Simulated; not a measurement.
**Sr3WN3: single points about a listed cell**

A set of self-consistent runs on Sr3WN3 under further strains and shifts, swapped elements, other functionals, to map its energy surface near the listed cell.

Program: an electronic-structure code. Level of theory: DFT PBEsol, scalar-relativistic, plane waves, PAW. These are calculated values, not measurements.

## Step 1: The starting structure

It takes space group P6_3/m (No. 176, hexagonal). Conventional cell: a = 7.952 Å, b = 7.952 Å, c = 5.345 Å, α = 90.00°, β = 90.00°, γ = 120.00°. Around Sr (site symmetry m) lie 5 N at 2.72 to 3.05 Å. W (site symmetry -6) is surrounded by 3 N at 1.86 Å. Around N (site symmetry m) lie 1 W at 1.86 Å.

Structure file:

```
CELL_PARAMETERS angstrom
7.95244 0.00000 0.00000
-3.97622 6.88701 0.00000
0.00000 0.00000 5.34463
ATOMIC_POSITIONS crystal
Sr 0.90425 0.65004 0.25000
Sr 0.74580 0.09575 0.25000
Sr 0.34996 0.25420 0.25000
Sr 0.09575 0.34996 0.75000
Sr 0.25420 0.90425 0.75000
Sr 0.65004 0.74580 0.75000
W 0.66667 0.33333 0.75000
W 0.33333 0.66667 0.25000
N 0.88387 0.58053 0.75000
N 0.69666 0.11613 0.75000
N 0.41947 0.30334 0.75000
N 0.11613 0.41947 0.25000
N 0.30334 0.88387 0.25000
N 0.58053 0.69666 0.25000
```

The structure comes from the Materials Project (structure only).

## Step 2: Reference: the cell as listed

Input file input.yaml:

```yaml
crystal:
  lattice:
    - [7.9524371, 0.0, 0.0]
    - [-3.97621855, 6.8870125506, 0.0]
    - [0.0, 0.0, 5.34462689]
  atoms:
    - { symbol: Sr, position: [0.90424658, 0.65004214, 0.25] }
    - { symbol: Sr, position: [0.74579556, 0.09575342, 0.25] }
    - { symbol: Sr, position: [0.34995786, 0.25420444, 0.25] }
    - { symbol: Sr, position: [0.09575342, 0.34995786, 0.75] }
    - { symbol: Sr, position: [0.25420444, 0.90424658, 0.75] }
    - { symbol: Sr, position: [0.65004214, 0.74579556, 0.75] }
    - { symbol: W, position: [0.66666667, 0.33333333, 0.75] }
    - { symbol: W, position: [0.33333333, 0.66666667, 0.25] }
    - { symbol: "N", position: [0.88386698, 0.58052775, 0.75] }
    - { symbol: "N", position: [0.69666077, 0.11613302, 0.75] }
    - { symbol: "N", position: [0.41947225, 0.30333923, 0.75] }
    - { symbol: "N", position: [0.11613302, 0.41947225, 0.25] }
    - { symbol: "N", position: [0.30333923, 0.88386698, 0.25] }
    - { symbol: "N", position: [0.58052775, 0.69666077, 0.25] }
basis:
  ecutwfc: 420
kpoints:
  mp_grid: { grid: [6, 6, 8] }
hamiltonian:
  xc: pbesol
scf:
  occupations: { method: gaussian, width: 0.1 }
output:
  forces: true
  stress: true
  eigenvalues: true
  populations: true
```

Output, shortened:

```text
Warning: RAYON_NUM_THREADS=2 ignored (pool sized by the plan → 2); use --threads N
[...]
Pseudopotentials: kind: paw
Pseudopotential: Sr, paw, valence charge 10, recommended cutoff 420 eV (normal), Sr.paw
Pseudopotential: W, paw, valence charge 14, recommended cutoff 420 eV (normal), W.paw
Pseudopotential: N, paw, valence charge 5, recommended cutoff 420 eV (normal), N.paw
Functional definition: PBEsol
[...]
Crystal: 14 atoms, lattice volume = 292.717 Å³
Basis set: ecut = 420 eV, 5639 PW (Γ), exchange–correlation on 108×108×72 points (8 copies of the dense FFT grid, shifted against one another)
Bands: 73, of which v1, the nominal top of the filled ones, is band 59 counted from 1 (58 counted from 0)
Symmetry: 12 space group operations
Space group: P63/m (ITA 176), of the structure as read, at distance tolerance 6.6e-5 Å
k-points: 40 of 288
[...]
SCF iter   1: F=—  HF=-43749.577929 eV  |F-HF|=—  |Δ(HF+E_count)|=         —  Δρ=1.38e-2  dr2=8.27e-1  ethr=1.77e-3  ⟨swp⟩=10.8  Hψ=16166  notcnv=0  defer=2
[...]
SCF iter   9: F=-43749.395629 eV  HF=-43749.395629 eV  |F-HF|=1.62e-8  |Δ(HF+E_count)|=   2.91e-8  Δρ=2.87e-6  dr2=3.02e-8  ethr=8.47e-11  ⟨swp⟩=14.8  Hψ=15429  notcnv=0
[...]
SCF converged after 9 iterations
Free energy (F): -43749.395629 eV
[...]
E sigma→0 (E₀):  -43749.388801 eV
Entropy (-TS):   -0.013656 eV (-0.975 meV/atom)
Fermi energy:    9.795061 eV
[...]
--- Forces (eV/Å), atoms counted from 1 ---
  atom   1  Sr     0.02647739    -0.10499481     0.00000000
  atom   2  Sr    -0.10416687     0.02956731     0.00000000
  atom   3  Sr     0.07768948     0.07542750     0.00000000
  atom   4  Sr    -0.02647739     0.10499481    -0.00000000
  atom   5  Sr     0.10416687    -0.02956731    -0.00000000
  atom   6  Sr    -0.07768948    -0.07542750    -0.00000000
  atom   7  W     -0.00000000     0.00000000     0.00000000
  atom   8  W      0.00000000    -0.00000000    -0.00000000
[...]
--- Stress (GPa, compression-positive) ---
       -2.324426      -0.000000       0.000000
        0.000000      -2.324426      -0.000000
        0.000000      -0.000000      -2.034999
  P = ⅓ Tr σ = -2.2280 GPa (-22.280 kbar)
--- Band table (eV; the first three rows and the last of 40) ---
[...]
--- Löwdin populations: 14 sites ---
  site symbol       q [e]
     0     Sr      8.5365
     1     Sr      8.5365
     2     Sr      8.5365
     3     Sr      8.5365
     4     Sr      8.5365
     5     Sr      8.5365
     6      W     13.5916
     7      W     13.5916
     8      N      6.1837
     9      N      6.1837
    10      N      6.1837
    11      N      6.1837
    12      N      6.1837
    13      N      6.1837
  spilling = 0.021150 (of n_electrons = 118.000000)
```

Wall time 70 s (2 threads of an Arm CPU, shared host); peak memory 1 GiB.

By site:

```
atom  Löwdin electrons
 Sr1              8.54
 Sr2              8.54
 Sr3              8.54
 Sr4              8.54
 Sr5              8.54
 Sr6              8.54
  W7             13.59
  W8             13.59
  N9              6.18
 N10              6.18
 N11              6.18
 N12              6.18
 N13              6.18
 N14              6.18
```

The Löwdin counts miss 2.50 of the 118 electrons, which the atomic orbitals do not span, so they are no charges.

## Step 3: Another functional, on a distorted cell: r2SCAN

The change: strain xx, yy, zz, yz, xz, xy = +1.0, +1.0, +1.0, +0.0, +0.0, +0.0 %.

input.yaml, as its differences from that of step 2:

```diff
@@ -2,5 +2,5 @@
   lattice:
-    - [7.9524371, 0.0, 0.0]
-    - [-3.97621855, 6.8870125506, 0.0]
-    - [0.0, 0.0, 5.34462689]
+    - [8.0298938374, 0.0, 0.0]
+    - [-4.0149469187, 6.9540920528, 0.0]
+    - [0.0, 0.0, 5.3966835559]
   atoms:
@@ -12,4 +12,4 @@
     - { symbol: Sr, position: [0.65004214, 0.74579556, 0.75] }
-    - { symbol: W, position: [0.66666667, 0.33333333, 0.75] }
-    - { symbol: W, position: [0.33333333, 0.66666667, 0.25] }
+    - { symbol: W, position: [0.6666666667, 0.3333333333, 0.75] }
+    - { symbol: W, position: [0.3333333333, 0.6666666667, 0.25] }
     - { symbol: "N", position: [0.88386698, 0.58052775, 0.75] }
@@ -21,3 +21,3 @@
 basis:
-  ecutwfc: 420
+  ecutwfc: 500
 kpoints:
@@ -25,3 +25,3 @@
 hamiltonian:
-  xc: pbesol
+  xc: r2scan
 scf:
```

Output, shortened:

```text
Warning: RAYON_NUM_THREADS=2 ignored (pool sized by the plan → 2); use --threads N
[...]
[... 1 set-up line as earlier in the session ...]
Pseudopotential: Sr, paw, valence charge 10, recommended cutoff 500 eV (meta_gga), Sr.paw
Pseudopotential: W, paw, valence charge 14, recommended cutoff 500 eV (meta_gga), W.paw
Pseudopotential: N, paw, valence charge 5, recommended cutoff 500 eV (meta_gga), N.paw
Functional definition: r2SCAN
[...]
Crystal: 14 atoms, lattice volume = 301.354 Å³
Basis set: ecut = 500 eV, 7669 PW (Γ), exchange–correlation on 240×240×160 points (64 copies of the dense FFT grid, shifted against one another)
Bands: 73, of which v1, the nominal top of the filled ones, is band 59 counted from 1 (58 counted from 0)
[... 1 set-up line as earlier in the session ...]
Space group: P63/m (ITA 176), of the structure as read, at distance tolerance 6.7e-5 Å
k-points: 40 of 288
[...]
  atom   3  Sr     0.00932082     0.04857243     0.00000000
  atom   4  Sr    -0.03740455     0.03235828     0.00000000
  atom   5  Sr     0.04672536     0.01621415     0.00000000
  atom   6  Sr    -0.00932082    -0.04857243     0.00000000
  atom   7  W      0.00000000    -0.00000000     0.00000000
  atom   8  W     -0.00000000     0.00000000     0.00000000
[...]
--- Stress (GPa, compression-positive) ---
       -3.987642      -0.000002       0.000000
        0.000002      -3.987642      -0.000000
        0.000000      -0.000000      -1.866251
  P = ⅓ Tr σ = -3.2805 GPa (-32.805 kbar)
--- Band table (eV; the first three rows and the last of 40) ---
[...]
--- Löwdin populations: 14 sites ---
  site symbol       q [e]
     0     Sr      8.5157
     1     Sr      8.5157
     2     Sr      8.5157
     3     Sr      8.5157
     4     Sr      8.5157
     5     Sr      8.5157
     6      W     13.5230
     7      W     13.5230
     8      N      6.2441
     9      N      6.2441
    10      N      6.2441
    11      N      6.2441
    12      N      6.2441
    13      N      6.2441
  spilling = 0.020301 (of n_electrons = 118.000000)
```

Wall time 2.7 min (2 threads of an Arm CPU, shared host); peak memory 1.6 GiB.

Site by site:

```
atom  Löwdin electrons
 Sr1              8.52
 Sr2              8.52
 Sr3              8.52
 Sr4              8.52
 Sr5              8.52
 Sr6              8.52
  W7             13.52
  W8             13.52
  N9              6.24
 N10              6.24
 N11              6.24
 N12              6.24
 N13              6.24
 N14              6.24
```

The Löwdin counts miss 2.40 of the 118 electrons, which the atomic orbitals do not span, so they are no charges.

## Step 4: A distortion that keeps the symmetry

Against the listed cell: strain xx, yy, zz, yz, xz, xy = -1.4, -1.4, +0.1, +0.0, +0.0, +0.0 %; atoms moved by 0.15 Å root mean square, at most 0.19 Å.

Input file input.yaml:

```yaml
crystal:
  lattice:
    - [7.8407848831, 0.0, 0.0]
    - [-3.9203924416, 6.7903188944, 0.0]
    - [0.0, 0.0, 5.3497577318]
  atoms:
    - { symbol: Sr, position: [0.9236188868, 0.6604357048, 0.25] }
    - { symbol: Sr, position: [0.736816818, 0.0763811132, 0.25] }
    - { symbol: Sr, position: [0.3395642952, 0.263183182, 0.25] }
    - { symbol: Sr, position: [0.0763811132, 0.3395642952, 0.75] }
    - { symbol: Sr, position: [0.263183182, 0.9236188868, 0.75] }
    - { symbol: Sr, position: [0.6604357048, 0.736816818, 0.75] }
    - { symbol: W, position: [0.6666666667, 0.3333333333, 0.75] }
    - { symbol: W, position: [0.3333333333, 0.6666666667, 0.25] }
    - { symbol: "N", position: [0.9100305306, 0.5877111676, 0.75] }
    - { symbol: "N", position: [0.677680637, 0.0899694694, 0.75] }
    - { symbol: "N", position: [0.4122888324, 0.322319363, 0.75] }
    - { symbol: "N", position: [0.0899694694, 0.4122888324, 0.25] }
    - { symbol: "N", position: [0.322319363, 0.9100305306, 0.25] }
    - { symbol: "N", position: [0.5877111676, 0.677680637, 0.25] }
basis:
  ecutwfc: 420
kpoints:
  mp_grid: { grid: [6, 6, 8] }
hamiltonian:
  xc: pbesol
scf:
  occupations: { method: gaussian, width: 0.1 }
output:
  forces: true
  stress: true
  eigenvalues: true
```

Output, shortened:

```text
Warning: RAYON_NUM_THREADS=2 ignored (pool sized by the plan → 2); use --threads N
[...]
[... 5 set-up lines as earlier in the session ...]
[...]
Crystal: 14 atoms, lattice volume = 284.829 Å³
Basis set: ecut = 420 eV, 5531 PW (Γ), exchange–correlation on 108×108×72 points (8 copies of the dense FFT grid, shifted against one another)
Bands: 73, of which v1, the nominal top of the filled ones, is band 59 counted from 1 (58 counted from 0)
[... 2 set-up lines as earlier in the session ...]
k-points: 40 of 288
[...]
SCF converged after 9 iterations
Free energy (F): -43748.144823 eV
[...]
E sigma→0 (E₀):  -43748.133849 eV
Entropy (-TS):   -0.021948 eV (-1.568 meV/atom)
Fermi energy:    9.976880 eV
[...]
--- Forces (eV/Å), atoms counted from 1 ---
  atom   1  Sr    -0.31668349    -0.63558823    -0.00000000
  atom   2  Sr    -0.39209381     0.59205006    -0.00000000
  atom   3  Sr     0.70877729     0.04353817    -0.00000000
  atom   4  Sr     0.31668349     0.63558823     0.00000000
  atom   5  Sr     0.39209381    -0.59205006     0.00000000
  atom   6  Sr    -0.70877729    -0.04353817     0.00000000
  atom   7  W     -0.00000000     0.00000000    -0.00000000
  atom   8  W      0.00000000    -0.00000000     0.00000000
[...]
--- Stress (GPa, compression-positive) ---
       -8.306281       0.000000      -0.000000
       -0.000000      -8.306281      -0.000000
       -0.000000      -0.000000      -0.848471
  P = ⅓ Tr σ = -5.8203 GPa (-58.203 kbar)
--- Band table (eV; the first three rows and the last of 40) ---
[...]
```

Run time: 55 s. Hardware: 2 threads of an Arm CPU, shared host; peak memory 0.99 GiB.

## Step 5: One element swapped, cell strained: N → P, first probe

What differs from the listed cell: P takes all sites of N, and lengths are scaled by 1.067 as a first guess of the size; strain xx, yy, zz, yz, xz, xy = -2.9, -2.9, -5.9, +0.0, +0.0, +0.0 %; atoms moved by 0.06 Å root mean square, at most 0.07 Å.

Input file input.yaml:

```yaml
crystal:
  lattice:
    - [8.2438879554, 0.0, 0.0]
    - [-4.1219439777, 7.1394163953, 0.0]
    - [0.0, 0.0, 5.3693417809]
  atoms:
    - { symbol: Sr, position: [0.8994916423, 0.6393581057, 0.25] }
    - { symbol: Sr, position: [0.7398664634, 0.1005083577, 0.25] }
    - { symbol: Sr, position: [0.3606418943, 0.2601335366, 0.25] }
    - { symbol: Sr, position: [0.1005083577, 0.3606418943, 0.75] }
    - { symbol: Sr, position: [0.2601335366, 0.8994916423, 0.75] }
    - { symbol: Sr, position: [0.6393581057, 0.7398664634, 0.75] }
    - { symbol: W, position: [0.6666666667, 0.3333333333, 0.75] }
    - { symbol: W, position: [0.3333333333, 0.6666666667, 0.25] }
    - { symbol: P, position: [0.8760438816, 0.575632366, 0.75] }
    - { symbol: P, position: [0.6995884843, 0.1239561184, 0.75] }
    - { symbol: P, position: [0.424367634, 0.3004115157, 0.75] }
    - { symbol: P, position: [0.1239561184, 0.424367634, 0.25] }
    - { symbol: P, position: [0.3004115157, 0.8760438816, 0.25] }
    - { symbol: P, position: [0.575632366, 0.6995884843, 0.25] }
basis:
  ecutwfc: 420
kpoints:
  mp_grid: { grid: [3, 3, 4] }
hamiltonian:
  xc: pbesol
scf:
  occupations: { method: gaussian, width: 0.1 }
output:
  forces: true
  stress: true
  eigenvalues: true
```

Output, shortened:

```text
Warning: RAYON_NUM_THREADS=2 ignored (pool sized by the plan → 2); use --threads N
[...]
[... 3 set-up lines as earlier in the session ...]
Pseudopotential: P, paw, valence charge 5, recommended cutoff 420 eV (normal), P.paw
[... 1 set-up line as earlier in the session ...]
[...]
Crystal: 14 atoms, lattice volume = 316.021 Å³
Basis set: ecut = 420 eV, 6179 PW (Γ), exchange–correlation on 120×120×72 points (8 copies of the dense FFT grid, shifted against one another)
Bands: 73, of which v1, the nominal top of the filled ones, is band 59 counted from 1 (58 counted from 0)
[... 1 set-up line as earlier in the session ...]
Space group: P63/m (ITA 176), of the structure as read, at distance tolerance 6.8e-5 Å
k-points: 9 of 36
[...]
SCF converged after 7 iterations
Free energy (F): -45897.842525 eV
[...]
E sigma→0 (E₀):  -45897.829556 eV
Entropy (-TS):   -0.025937 eV (-1.853 meV/atom)
Fermi energy:    10.577835 eV
[...]
--- Forces (eV/Å), atoms counted from 1 ---
  atom   1  Sr     0.09922277    -0.12056179     0.00000000
  atom   2  Sr    -0.15402096    -0.02564854     0.00000000
  atom   3  Sr     0.05479819     0.14621033     0.00000000
  atom   4  Sr    -0.09922277     0.12056179     0.00000000
  atom   5  Sr     0.15402096     0.02564854     0.00000000
  atom   6  Sr    -0.05479819    -0.14621033     0.00000000
  atom   7  W      0.00000000     0.00000000     0.00000000
  atom   8  W     -0.00000000    -0.00000000     0.00000000
[...]
--- Stress (GPa, compression-positive) ---
       52.843260       0.000000       0.000000
       -0.000000      52.843260       0.000000
        0.000000       0.000000      22.185737
  P = ⅓ Tr σ = 42.6241 GPa (426.241 kbar)
--- Band table (eV; the first three rows and the last of 9) ---
[...]
```

Run time: 15 s. Hardware: 2 threads of an Arm CPU, shared host; peak memory 0.77 GiB.

## Step 6: Substitution of an element, cell strained: N → P

input.yaml, as its differences from that of step 5:

```diff
@@ -23,3 +23,3 @@
 kpoints:
-  mp_grid: { grid: [3, 3, 4] }
+  mp_grid: { grid: [6, 6, 8] }
 hamiltonian:
@@ -32 +32,2 @@
   eigenvalues: true
+  populations: true
```

Output, shortened:

```text
Warning: RAYON_NUM_THREADS=2 ignored (pool sized by the plan → 2); use --threads N
[...]
[... 5 set-up lines as earlier in the session ...]
[...]
Crystal: 14 atoms, lattice volume = 316.021 Å³
Basis set: ecut = 420 eV, 6179 PW (Γ), exchange–correlation on 120×120×72 points (8 copies of the dense FFT grid, shifted against one another)
Bands: 73, of which v1, the nominal top of the filled ones, is band 59 counted from 1 (58 counted from 0)
[... 2 set-up lines as earlier in the session ...]
k-points: 40 of 288
[...]
  atom   3  Sr     0.05014216     0.14481832     0.00000000
  atom   4  Sr    -0.10034526     0.11583355     0.00000000
  atom   5  Sr     0.15048742     0.02898477     0.00000000
  atom   6  Sr    -0.05014216    -0.14481832     0.00000000
  atom   7  W      0.00000000     0.00000000     0.00000000
  atom   8  W     -0.00000000    -0.00000000     0.00000000
[...]
--- Stress (GPa, compression-positive) ---
       52.881651      -0.000000       0.000000
        0.000000      52.881651       0.000000
        0.000000       0.000000      22.159138
  P = ⅓ Tr σ = 42.6408 GPa (426.408 kbar)
--- Band table (eV; the first three rows and the last of 40) ---
[...]
--- Löwdin populations: 14 sites ---
  site symbol       q [e]
     0     Sr      8.4765
     1     Sr      8.4765
     2     Sr      8.4765
     3     Sr      8.4765
     4     Sr      8.4765
     5     Sr      8.4765
     6      W     14.6020
     7      W     14.6020
     8      P      5.8521
     9      P      5.8521
    10      P      5.8521
    11      P      5.8521
    12      P      5.8521
    13      P      5.8521
  spilling = 0.023938 (of n_electrons = 118.000000)
```

It took 82 s on 2 threads of an Arm CPU, shared host; peak memory 1.1 GiB.

Site by site:

```
atom  Löwdin electrons
 Sr1              8.48
 Sr2              8.48
 Sr3              8.48
 Sr4              8.48
 Sr5              8.48
 Sr6              8.48
  W7             14.60
  W8             14.60
  P9              5.85
 P10              5.85
 P11              5.85
 P12              5.85
 P13              5.85
 P14              5.85
```

The Löwdin counts miss 2.83 of the 118 electrons, which the atomic orbitals do not span, so they are no charges.

## Step 7: Results

| step | case | energy (meV/atom) | pressure (GPa) | largest force (eV/Å) | gap on the mesh (eV) |
| --- | --- | --- | --- | --- | --- |
|  | listed cell | 0 | -2.2 | 0.11 | 0.00 |
| 3 | another functional, on a distorted cell: r2SCAN | n/a | -3.3 | 0.78 | 0.00 |
| 4 | a distortion that keeps the symmetry | +89.6 | -5.8 | 2.89 | 0.00 |
| 6 | substitution of an element, cell strained: N → P | n/a | 42.6 | 15.26 | 0.00 |

Energies are counted from the listed cell, with the smearing taken to zero. Other atoms or functionals have another zero of energy (n/a). A gap of 0.00 means none on the mesh at this level.

The listed cell carries -2.2 GPa and forces up to 0.11 eV/Å at this level, so it is not this functional's equilibrium. No comparable point lies below the listed cell. The runs treat W without spin-orbit coupling. Where forces pass 15 eV/Å atoms stand far too close, the PAW spheres overlap strongly and those numbers are rough.
